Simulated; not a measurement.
# Cr⁺ in [Ar] 3d5: an all-electron calculation

Wanted: eigenvalues, radial structure and energy terms of the chromium ion Cr+.

The numbers are computed with a radial shooting solver on a logarithmic mesh, Libxc functionals (scalar-relativistic Kohn-Sham, PBEsol, spin-polarised, spherical densities, point nucleus; open shells are filled with parallel spins first), except any that are marked as measured or tabulated.

**The experiment to reproduce.**

From NIST: ionisation energy of Cr⁺ 16.4863 eV.

The runs below are set against these values where they give the same quantity.

## 1. What is computed

```
element       : chromium (Z = 24)
charge        : +1
electrons     : 23
configuration : [Ar] 3d5
```

Outer shells as boxes (Hund's rule):

Cr⁺
```
[Ar] core
3d [↑ ][↑ ][↑ ][↑ ][↑ ]
```

In the logs a row gives level, spin channel, occupation and eigenvalue; Etot, Ekin, Encl (electron-nucleus), Eh (Hartree) and Exc are energies, all in hartree; err is the last residual, it the number of iterations.

## 2. The run

Settings of this run:

```text
Z 24
configuration [Ar] 3d5
relativity scalar-relativistic
functional pbe_sol,pbe_sol
spin polarised
nucleus point
c 137.035999084
```

Started as:

```bash
python run_ks.py task.json out
```

All runs below come from this command, one after another.

Output:

```text
1s      1   1.0000        -216.09298480
2s      1   1.0000         -24.72032128
2p      1   3.0000         -20.81696093
3s      1   1.0000          -3.00652114
3p      1   3.0000          -1.96352022
3d      1   5.0000          -0.40110409
1s      2   1.0000        -216.09385778
2s      2   1.0000         -24.65870481
2p      2   3.0000         -20.76998838
3s      2   1.0000          -2.84346956
3p      2   3.0000          -1.80156890
3d      2   0.0000          -0.25155135
Etot -1049.3843645319732
Ekin 1059.903696469054
Encl -2500.2774305063726
Eh 438.6179550786021
Exc -47.628585573256814
err 1.6256473038274431e-09
it 16
```

Residual by iteration: 2.6e+00, 1.3e+00, 3.4e-01, 3.6e-01, 1.3e-01, 1.2e-02, 2.8e-03, 4.8e-04, 7.8e-05, 3.7e-05, 9.0e-06, 5.2e-08, 1.4e-08, 5.2e-09, 1.6e-09, 1.6e-09.

## 3. Shells

From the orbitals of this run (lengths in bohr):

| level | occupation | energy (eV) | <r> | outermost maximum (interpolated) | 90 % within | nodes |
| --- | --- | --- | --- | --- | --- | --- |
| 1s down | 1 | -5880.2 | 0.06360 | 0.0416 | 0.114 | 0 |
| 1s up | 1 | -5880.2 | 0.06360 | 0.0416 | 0.114 | 0 |
| 2s up | 1 | -672.67 | 0.2936 | 0.244 | 0.456 | 1 |
| 2s down | 1 | -671.00 | 0.2931 | 0.244 | 0.455 | 1 |
| 2p up | 3 | -566.46 | 0.2603 | 0.198 | 0.427 | 0 |
| 2p down | 3 | -565.18 | 0.2597 | 0.198 | 0.426 | 0 |
| 3s up | 1 | -81.812 | 0.9045 | 0.778 | 1.36 | 2 |
| 3s down | 1 | -77.375 | 0.9057 | 0.778 | 1.36 | 2 |
| 3p up | 3 | -53.430 | 0.9692 | 0.799 | 1.50 | 1 |
| 3p down | 3 | -49.023 | 0.9722 | 0.800 | 1.51 | 1 |
| 3d up | 5 | -10.915 | 1.380 | 0.841 | 2.45 | 0 |

The radial density on a logarithmic grid:

| r (bohr) | 4πr²ρ (e/bohr) |
| --- | --- |
| 0.00269 | 0.8140 |
| 0.00391 | 1.609 |
| 0.00570 | 3.097 |
| 0.00824 | 5.659 |
| 0.0120 | 9.911 |
| 0.0175 | 16.00 |
| 0.0254 | 22.99 |
| 0.0371 | 28.06 |
| 0.0536 | 27.89 |
| 0.0780 | 23.40 |
| 0.114 | 22.63 |
| 0.165 | 29.22 |
| 0.239 | 29.93 |
| 0.348 | 17.44 |
| 0.507 | 10.39 |
| 0.739 | 13.33 |
| 1.07 | 10.30 |
| 1.55 | 3.976 |
| 2.26 | 1.053 |
| 3.30 | 0.2244 |
| 4.76 | 0.02776 |

Electron localisation function: r (bohr), ELF and a bar.

```
  0.00210  1.00 ##############################
  0.00305  1.00 ##############################
  0.00445  1.00 ##############################
  0.00643  1.00 ##############################
  0.00936  1.00 ##############################
   0.0136  1.00 ##############################
   0.0199  1.00 ##############################
   0.0287  0.99 ##############################
   0.0418  0.97 #############################
   0.0609  0.76 #######################
   0.0886  0.32 #########
    0.128  0.38 ###########
    0.187  0.76 #######################
    0.272  0.81 ########################
    0.396  0.28 ########
    0.572  0.32 ##########
    0.833  0.79 ########################
     1.21  0.71 #####################
     1.77  0.35 ##########
     2.55  0.12 ####
     3.72  0.03 #
     5.41  0.00
```

Radial Coulomb (F) and exchange (G) integrals, eV:

| integral | shells | value |
| --- | --- | --- |
| F0 | 3d, 3d | 18.587 |
| F2 | 3d, 3d | 8.238 |
| F4 | 3d, 3d | 5.059 |
| F0 | 3d, 3p | 21.414 |
| F2 | 3d, 3p | 9.746 |
| G1 | 3d, 3p | 12.109 |
| G3 | 3d, 3p | 7.219 |
| F0 | 3d, 3s | 21.988 |
| G2 | 3d, 3s | 9.046 |
| F0 | 3d, 2p | 27.022 |

X-ray form factor f at sin θ/λ (1/Å): 0.05: 22.60, 0.15: 20.02, 0.25: 16.62, 0.4: 12.25, 0.6: 8.77, 1: 6.16, 1.5: 4.21.

## 4. Summary of results

```
                        quantity                   value
                    total energy     -1049.38436 hartree
exchange-correlation share of it                  4.54 %
                            −T/E                  1.0100
          highest occupied level       3d up, -10.915 eV
    most extended occupied level  3d up, <r> = 1.38 bohr
 radius at density 0.001 e/bohr³               3.54 bohr
    maxima of the radial density                       3
         ionisation energy, NIST        16.486 (exp.) eV
```

The radial density shows 3 maxima for 3 occupied principal shells. −T/E is 1.010: with relativity the kinetic term as defined here no longer equals −E. Minus the highest eigenvalue, 10.915 eV, is 66 % of the tabulated ionisation energy (16.486 eV); the potential of a semilocal functional falls off too fast, so its top eigenvalue is too shallow. Open shells are spherical and high-spin; term and fine-structure splittings are not resolved.

Run time: the run behind this took 0.2 s (wall time) on one thread (processor not recorded).
